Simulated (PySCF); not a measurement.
# GaH3: electronic structure in real space

For GaH3, the scripts below analyse its density (charges, bond critical points, surface potential), see where an electron leaves and enters and measure its response to a uniform field.

Method: levels as typed in each script, gas phase, geometry from GFN2-xTB; program: PySCF 2.14.0.

### Step 1. The system as given

SMILES `[GaH3]`, 4 atoms, charge 0, spin multiplicity 1.

Bond lengths: Ga1–H2 1.566 Å, Ga1–H3 1.566 Å, Ga1–H4 1.566 Å. Angles: H2–Ga1–H3 120.0°, H2–Ga1–H4 120.0°, H3–Ga1–H4 120.0°.

As a file:

```csv
atom,x (Å),y (Å),z (Å)
Ga1,0.0000,0.0000,0.0000
H2,0.0697,1.5649,0.0000
H3,1.3204,-0.8428,0.0000
H4,-1.3901,-0.7221,0.0000
```

### Step 2. Density, bond paths and surface potential (PBE0/def2-tzvp)

File input.py:

```python
import numpy as np
from pyscf import gto, scf, dft
from pyscf.scf import atom_ks, atom_hf
from scipy.linalg import block_diag

def solve(mol, dm0=None, hcore=None):
    mf = (dft.UKS if mol.spin else dft.RKS)(mol, xc='pbe0')
    mf.grids.level = 3
    mf = mf.density_fit(auxbasis='def2-universal-jkfit')
    mf.conv_tol, mf.max_cycle = 1e-8, 80
    if hcore is not None:
        mf.get_hcore = lambda *args: hcore
    mf.kernel(dm0)
    if not mf.converged:
        mf = mf.newton().run(mf.mo_coeff, mf.mo_occ, max_cycle=30)
    assert mf.converged, 'SCF not converged'
    return mf

mol = gto.M(atom='''
Ga     0.00000     0.00000     0.00000
H      0.06972     1.56493     0.00000
H      1.32042    -0.84284     0.00000
H     -1.39011    -0.72209     0.00000
''', basis='def2-tzvp', charge=0, spin=0, verbose=4)
mf = solve(mol)
mf.analyze()
# spherically averaged free atoms, for the promolecule
atm = atom_ks.get_atm_nrks(mol, xc='pbe0')
pro = block_diag(*[(atm[a[0]][2] * atm[a[0]][3]) @ atm[a[0]][2].T for a in mol._atom])
np.savez('result.npz', e=mf.e_tot, c=mf.mo_coeff, occ=mf.mo_occ, eps=mf.mo_energy, pro=pro, dip=mf.dip_moment(verbose=0), s2=mf.spin_square()[0])
```

Started as:

```bash
$ OMP_NUM_THREADS=1 python input.py
```

What it wrote:

```text
[ENV] PYSCF_TMPDIR <dir>
[ENV] PYSCF_MAX_MEMORY 2200
[INPUT] verbose = 4
[INPUT] num. atoms = 4
[INPUT] num. electrons = 34
[INPUT] charge = 0
[INPUT] spin (= nelec alpha-beta = 2S) = 0
[INPUT] symmetry False subgroup None
[INPUT] Mole.unit = angstrom
[INPUT] Symbol           X                Y                Z      unit          X                Y                Z       unit  Magmom
[INPUT]  1 Ga     0.000000000000   0.000000000000   0.000000000000 AA    0.000000000000   0.000000000000   0.000000000000 Bohr   0.0
[INPUT]  2 H      0.069720000000   1.564930000000   0.000000000000 AA    0.131751705405   2.957289104116   0.000000000000 Bohr   0.0
[INPUT]  3 H      1.320420000000  -0.842840000000   0.000000000000 AA    2.495232169398  -1.592736766828   0.000000000000 Bohr   0.0
[INPUT]  4 H     -1.390110000000  -0.722090000000   0.000000000000 AA   -2.626927183019  -1.364552337287   0.000000000000 Bohr   0.0

nuclear repulsion = 32.0017210153979
number of shells = 28
number of NR pGTOs = 124
number of NR cGTOs = 66
basis = def2-tzvp
ecp = {}

******** <class 'pyscf.df.df_jk.DFRKS'> ********
method = DFRKS
initial guess = minao
damping factor = 0
level_shift factor = 0
DIIS = <class 'pyscf.scf.diis.CDIIS'>
diis_start_cycle = 1
diis_space = 8
diis_damp = 0
SCF conv_tol = 1e-08
SCF conv_tol_grad = None
SCF max_cycles = 80
direct_scf = False
XC library pyscf.dft.libxc version 7.0.0
    S. Lehtola, C. Steigemann, M. J.T. Oliveira, and M. A.L. Marques.,  SoftwareX 7, 1–5 (2018)
XC functionals = pbe0
    C. Adamo and V. Barone.,  J. Chem. Phys. 110, 6158 (1999)
    M. Ernzerhof and G. E. Scuseria.,  J. Chem. Phys. 110, 5029 (1999)
radial grids:
    Treutler-Ahlrichs [JCP 102, 346 (1995); DOI:10.1063/1.469408] (M4) radial grids

becke partition: Becke, JCP 88, 2547 (1988); DOI:10.1063/1.454033
pruning grids: <function nwchem_prune at 0xffd5145ab100>
grids dens level: 3
symmetrized grids: False
atomic radii adjust function: <function treutler_atomic_radii_adjust at 0xffd5145ab060>
small_rho_cutoff = 0
Set gradient conv threshold to 0.0001
Initial guess from minao.
tot grids = 50328
******** <class 'pyscf.df.df.DF'> ********
auxbasis = def2-universal-jkfit
init E= -1925.67996360802
  HOMO = -0.316626884129872  LUMO = -0.0824713688642209  gap/eV = 6.37170
cycle= 1 E= -1926.32240989563  delta_E= -0.642  |g|= 0.687  |ddm|= 1.39
  HOMO = -0.322720778004889  LUMO = -0.0840567515145292  gap/eV = 6.49438
cycle= 2 E= -1926.29882466177  delta_E= 0.0236  |g|=  0.9  |ddm|= 0.648
  HOMO = -0.312197435338797  LUMO = -0.0665697296079193  gap/eV = 6.68387
cycle= 3 E= -1926.36044820676  delta_E= -0.0616  |g|= 0.00889  |ddm|= 0.366
  HOMO = -0.315875727745239  LUMO = -0.0665250373748068  gap/eV = 6.78518
cycle= 4 E= -1926.36048054715  delta_E= -3.23e-05  |g|= 0.00348  |ddm|= 0.0163
  HOMO = -0.316009205543107  LUMO = -0.0669885577833167  gap/eV = 6.77620
cycle= 5 E= -1926.36048320353  delta_E= -2.66e-06  |g|= 0.000582  |ddm|= 0.0041
  HOMO = -0.315859788898181  LUMO = -0.0668765066501384  gap/eV = 6.77518
cycle= 6 E= -1926.36048325416  delta_E= -5.06e-08  |g|= 1.6e-05  |ddm|= 0.000492
  HOMO = -0.315864257903904  LUMO = -0.0668796888988075  gap/eV = 6.77522
cycle= 7 E= -1926.36048325423  delta_E= -6.68e-11  |g|= 6.19e-07  |ddm|= 2.98e-05
  HOMO = -0.315864428051672  LUMO = -0.0668798290141357  gap/eV = 6.77522
Extra cycle  E= -1926.36048325423  delta_E= -4.09e-12  |g|= 8.06e-07  |ddm|= 1.05e-06
converged SCF energy = -1926.36048325423
**** SCF Summaries ****
Total Energy =                       -1926.360483254230985
Nuclear Repulsion Energy =              32.001721015397855
One-electron Energy =                -2749.377137259544270
Two-electron Energy =                  791.014932989915565
Two-electron Coulomb Energy =          866.898332635914585
DFT Exchange-Correlation Energy =      -75.883399645998992
HOMO-LUMO gap [eV] =                     6.775216037445318
**** MO energy ****
MO #1   energy= -372.901133959271  occ= 2
MO #2   energy= -46.0493588880145  occ= 2
MO #3   energy= -40.7645521709772  occ= 2
MO #4   energy= -40.7598023422396  occ= 2
MO #5   energy= -40.759802303533   occ= 2
MO #6   energy= -5.56019883592347  occ= 2
MO #7   energy= -3.83490785236151  occ= 2
MO #8   energy= -3.82202642349241  occ= 2
MO #9   energy= -3.82202640325421  occ= 2
MO #10  energy= -0.860925260863759 occ= 2
MO #11  energy= -0.855072340822404 occ= 2
MO #12  energy= -0.855072312600696 occ= 2
MO #13  energy= -0.848512411733194 occ= 2
MO #14  energy= -0.848512268267128 occ= 2
MO #15  energy= -0.468316045442667 occ= 2
MO #16  energy= -0.315866675084378 occ= 2
MO #17  energy= -0.315864428051672 occ= 2
MO #18  energy= -0.0668798290141357 occ= 0
MO #19  energy= 0.0450232441318041 occ= 0
MO #20  energy= 0.07476644799802   occ= 0
MO #21  energy= 0.0747682559566231 occ= 0
MO #22  energy= 0.155849933078021  occ= 0
MO #23  energy= 0.179093830621169  occ= 0
MO #24  energy= 0.179094028293519  occ= 0
MO #25  energy= 0.198628064551514  occ= 0
MO #26  energy= 0.1986293268841    occ= 0
MO #27  energy= 0.2547091302632    occ= 0
MO #28  energy= 0.316284847371858  occ= 0
MO #29  energy= 0.321973101709747  occ= 0
MO #30  energy= 0.32197556312567   occ= 0
MO #31  energy= 0.387144297993748  occ= 0
MO #32  energy= 0.494459730754134  occ= 0
MO #33  energy= 0.494462854756593  occ= 0
MO #34  energy= 0.790463365570959  occ= 0
MO #35  energy= 0.790464329071436  occ= 0
MO #36  energy= 0.818243144454123  occ= 0
MO #37  energy= 0.881388393361095  occ= 0
MO #38  energy= 0.884829109097847  occ= 0
MO #39  energy= 0.89441360913448   occ= 0
MO #40  energy= 0.894414955782141  occ= 0
MO #41  energy= 0.961772328288801  occ= 0
MO #42  energy= 0.961773715536514  occ= 0
MO #43  energy= 1.05175859918188   occ= 0
MO #44  energy= 1.05176021479727   occ= 0
MO #45  energy= 1.16107529563852   occ= 0
MO #46  energy= 1.71649153694401   occ= 0
MO #47  energy= 1.71649417772945   occ= 0
MO #48  energy= 1.79832871578885   occ= 0
MO #49  energy= 1.8713226970981    occ= 0
MO #50  energy= 1.87133015641812   occ= 0
MO #51  energy= 2.14047049627732   occ= 0
MO #52  energy= 2.22308136866046   occ= 0
MO #53  energy= 2.24544997803306   occ= 0
MO #54  energy= 2.24545133969092   occ= 0
MO #55  energy= 2.28994850664291   occ= 0
MO #56  energy= 2.28994945941349   occ= 0
MO #57  energy= 2.39405148065394   occ= 0
MO #58  energy= 2.3940585462312    occ= 0
MO #59  energy= 2.4009879440991    occ= 0
MO #60  energy= 2.58542663111734   occ= 0
MO #61  energy= 2.83109644078337   occ= 0
MO #62  energy= 2.83111224578812   occ= 0
MO #63  energy= 3.19781115144349   occ= 0
MO #64  energy= 3.53796163434704   occ= 0
MO #65  energy= 3.53798017201279   occ= 0
MO #66  energy= 5.04057234552884   occ= 0
 ** Mulliken pop on meta-lowdin orthogonal AOs  **
 ** Mulliken pop  **
pop of  0 Ga 1s           1.99998
pop of  0 Ga 2s           1.99966
pop of  0 Ga 3s           1.99801
pop of  0 Ga 4s           1.13929
pop of  0 Ga 5s           0.00634
pop of  0 Ga 6s           0.00088
pop of  0 Ga 2px          1.99996
pop of  0 Ga 2py          1.99996
pop of  0 Ga 2pz          1.99996
pop of  0 Ga 3px          1.99991
pop of  0 Ga 3py          1.99991
pop of  0 Ga 3pz          1.99983
pop of  0 Ga 4px          0.80454
pop of  0 Ga 4py          0.80454
pop of  0 Ga 4pz          0.00010
pop of  0 Ga 5px          0.01151
pop of  0 Ga 5py          0.01151
pop of  0 Ga 5pz          0.00005
pop of  0 Ga 6px          0.00021
pop of  0 Ga 6py          0.00021
pop of  0 Ga 6pz          0.00005
pop of  0 Ga 3dxy         1.99792
pop of  0 Ga 3dyz         1.99933
pop of  0 Ga 3dz^2        1.99795
pop of  0 Ga 3dxz         1.99933
pop of  0 Ga 3dx2-y2      1.99792
pop of  0 Ga 4dxy         0.00242
pop of  0 Ga 4dyz         0.00028
pop of  0 Ga 4dz^2        0.00088
pop of  0 Ga 4dxz         0.00028
pop of  0 Ga 4dx2-y2      0.00242
pop of  0 Ga 5dxy         0.00084
pop of  0 Ga 5dyz         0.00028
pop of  0 Ga 5dz^2        0.00052
pop of  0 Ga 5dxz         0.00028
pop of  0 Ga 5dx2-y2      0.00084
pop of  0 Ga 6dxy         0.00014
pop of  0 Ga 6dyz         0.00002
pop of  0 Ga 6dz^2        0.00020
pop of  0 Ga 6dxz         0.00002
pop of  0 Ga 6dx2-y2      0.00014
pop of  0 Ga 4f-3         0.00095
pop of  0 Ga 4f-2         0.00001
pop of  0 Ga 4f-1         0.00002
pop of  0 Ga 4f+0         0.00000
pop of  0 Ga 4f+1         0.00002
pop of  0 Ga 4f+2         0.00001
pop of  0 Ga 4f+3         0.00002
pop of  1 H 1s            1.06901
pop of  1 H 2s            0.00176
pop of  1 H 3s            0.00054
pop of  1 H 2px           0.00005
pop of  1 H 2py           0.00210
pop of  1 H 2pz           0.00005
pop of  2 H 1s            1.06901
pop of  2 H 2s            0.00176
pop of  2 H 3s            0.00054
pop of  2 H 2px           0.00151
pop of  2 H 2py           0.00064
pop of  2 H 2pz           0.00005
pop of  3 H 1s            1.06901
pop of  3 H 2s            0.00176
pop of  3 H 3s            0.00054
pop of  3 H 2px           0.00167
pop of  3 H 2py           0.00048
pop of  3 H 2pz           0.00005
 ** Mulliken atomic charges  **
charge of    0Ga =      0.22053
charge of    1H =     -0.07351
charge of    2H =     -0.07351
charge of    3H =     -0.07351
Dipole moment(X, Y, Z, Debye): -0.00005, -0.00000, -0.00000
Spherically averaged atomic KS for {'H', 'Ga'}

******** <class 'pyscf.scf.atom_ks.AtomSphAverageRKS'> ********
method = AtomSphAverageRKS
initial guess = vsap
damping factor = 0
level_shift factor = 0
diis_start_cycle = 1
diis_space = 12
SCF conv_tol = 1e-09
SCF conv_tol_grad = None
SCF max_cycles = 50
direct_scf = True
direct_scf_tol = 1e-13
XC library pyscf.dft.libxc version 7.0.0
    S. Lehtola, C. Steigemann, M. J.T. Oliveira, and M. A.L. Marques.,  SoftwareX 7, 1–5 (2018)
XC functionals = pbe0
    C. Adamo and V. Barone.,  J. Chem. Phys. 110, 6158 (1999)
    M. Ernzerhof and G. E. Scuseria.,  J. Chem. Phys. 110, 5029 (1999)
radial grids:
    Treutler-Ahlrichs [JCP 102, 346 (1995); DOI:10.1063/1.469408] (M4) radial grids

becke partition: Becke, JCP 88, 2547 (1988); DOI:10.1063/1.454033
pruning grids: <function nwchem_prune at 0xffd5145ab100>
grids dens level: 3
symmetrized grids: False
atomic radii adjust function: <function treutler_atomic_radii_adjust at 0xffd5145ab060>
User specified grid scheme (100, 434)
small_rho_cutoff = 0
Set gradient conv threshold to 3.16228e-05
tot grids = 23144
init E= -1892.46335142378
cycle= 1 E= -1892.4383472156  delta_E= 0.025  |g|=    0  |ddm|= 0.599
cycle= 2 E= -1892.35190502105  delta_E= 0.0864  |g|=    0  |ddm|= 0.934
cycle= 3 E= -1892.51225975409  delta_E= -0.16  |g|=    0  |ddm|= 0.449
cycle= 4 E= -1892.50985196857  delta_E= 0.00241  |g|=    0  |ddm|= 0.183
cycle= 5 E= -1892.51543811051  delta_E= -0.00559  |g|=    0  |ddm|= 0.0948
cycle= 6 E= -1892.51536884486  delta_E= 6.93e-05  |g|=    0  |ddm|= 0.0307
cycle= 7 E= -1892.51552186783  delta_E= -0.000153  |g|=    0  |ddm|= 0.0153
cycle= 8 E= -1892.51551987956  delta_E= 1.99e-06  |g|=    0  |ddm|= 0.00517
cycle= 9 E= -1892.51552430319  delta_E= -4.42e-06  |g|=    0  |ddm|= 0.00262
cycle= 10 E= -1892.51552424591  delta_E= 5.73e-08  |g|=    0  |ddm|= 0.000884
cycle= 11 E= -1892.51552437315  delta_E= -1.27e-07  |g|=    0  |ddm|= 0.000444
cycle= 12 E= -1892.5155243715  delta_E= 1.65e-09  |g|=    0  |ddm|= 0.00015
cycle= 13 E= -1892.51552437521  delta_E= -3.71e-09  |g|=    0  |ddm|= 9.21e-05
cycle= 14 E= -1892.51552437522  delta_E= -9.55e-12  |g|=    0  |ddm|= 3.56e-06
Extra cycle  E= -1892.51552437523  delta_E= -2.27e-12  |g|=    0  |ddm|= 5.3e-06
Atomic HF for atom  Ga  converged. SCF energy = -1892.51552437523

******** <class 'pyscf.scf.atom_ks.AtomSphAverageRKS'> ********
method = AtomSphAverageRKS
initial guess = vsap
damping factor = 0
level_shift factor = 0
diis_start_cycle = 1
diis_space = 12
SCF conv_tol = 1e-09
SCF conv_tol_grad = None
SCF max_cycles = 50
direct_scf = True
direct_scf_tol = 1e-13
XC library pyscf.dft.libxc version 7.0.0
    S. Lehtola, C. Steigemann, M. J.T. Oliveira, and M. A.L. Marques.,  SoftwareX 7, 1–5 (2018)
XC functionals = pbe0
    C. Adamo and V. Barone.,  J. Chem. Phys. 110, 6158 (1999)
    M. Ernzerhof and G. E. Scuseria.,  J. Chem. Phys. 110, 5029 (1999)
radial grids:
    Treutler-Ahlrichs [JCP 102, 346 (1995); DOI:10.1063/1.469408] (M4) radial grids

becke partition: Becke, JCP 88, 2547 (1988); DOI:10.1063/1.454033
pruning grids: <function nwchem_prune at 0xffd5145ab100>
grids dens level: 3
symmetrized grids: False
atomic radii adjust function: <function treutler_atomic_radii_adjust at 0xffd5145ab060>
User specified grid scheme (100, 434)
small_rho_cutoff = 0
Set gradient conv threshold to 3.16228e-05
tot grids = 26240
init E= 31.5769980136514
cycle= 1 E= 31.5663228444033  delta_E= -0.0107  |g|=    0  |ddm|= 0.281
cycle= 2 E= 31.5662648473948  delta_E= -5.8e-05  |g|=    0  |ddm|= 0.0157
cycle= 3 E= 31.5662644056471  delta_E= -4.42e-07  |g|=    0  |ddm|= 0.00174
cycle= 4 E= 31.5662644023756  delta_E= -3.27e-09  |g|=    0  |ddm|= 0.000124
cycle= 5 E= 31.5662644023562  delta_E= -1.94e-11  |g|=    0  |ddm|= 6.32e-06
Extra cycle  E= 31.5662644023511  delta_E= -5.06e-12  |g|=    0  |ddm|= 5.82e-06
Atomic HF for atom  H  converged. SCF energy = 31.5662644023511
```

It took 3.4 s on 1 thread of Arm Neoverse V2, shared host; peak memory 0.24 GiB.

The free atoms at the end serve only for the promolecule density; their printed energies are not used.

### Step 3. What the saved matrices give

Deformation density: the molecule less spherical free atoms.

Ga1–H2, Ga1–H3 and Ga1–H4: +0.23 e/Å³ at the bond critical point (bond length 1.57 Å, Mayer order 0.9). In all, 0.9 electrons are displaced relative to the promolecule.

The highest Hirshfeld charge is on Ga1 (+0.41 e), the lowest on H2, H3 and H4 (−0.14 e).

| atom | charge (e) |
| --- | --- |
| Ga1 | +0.41 |
| H2 | −0.14 |
| H3 | −0.14 |
| H4 | −0.14 |

Topology of the density (QTAIM).

4 nuclei, 3 bond, 0 ring and 0 cage critical points: 4 − 3 + 0 − 0 = 1, as the Poincaré–Hopf relation requires.

| bond | length (Å) | ρ (a.u.) | ∇²ρ (a.u.) | ε | H (a.u.) |
| --- | --- | --- | --- | --- | --- |
| Ga1–H2 (×3) | 1.566 | 0.116 | +0.14 | 0.03 | −0.054 |

Polar or intermediate (positive Laplacian, negative energy density H): ρ = 0.116, ∇²ρ = +0.14, H = −0.054 a.u.

On the 0.001 a.u. surface of the density.

Highest: 2.53 V, 1.8 Å from Ga1, and at symmetry-equivalent points. Lowest: −0.30 V, 1.6 Å from H2, and at symmetry-equivalent points.

About 62 Å³; the dipole moment is 0.0 D.

(Part 1 of 3 ends here.)
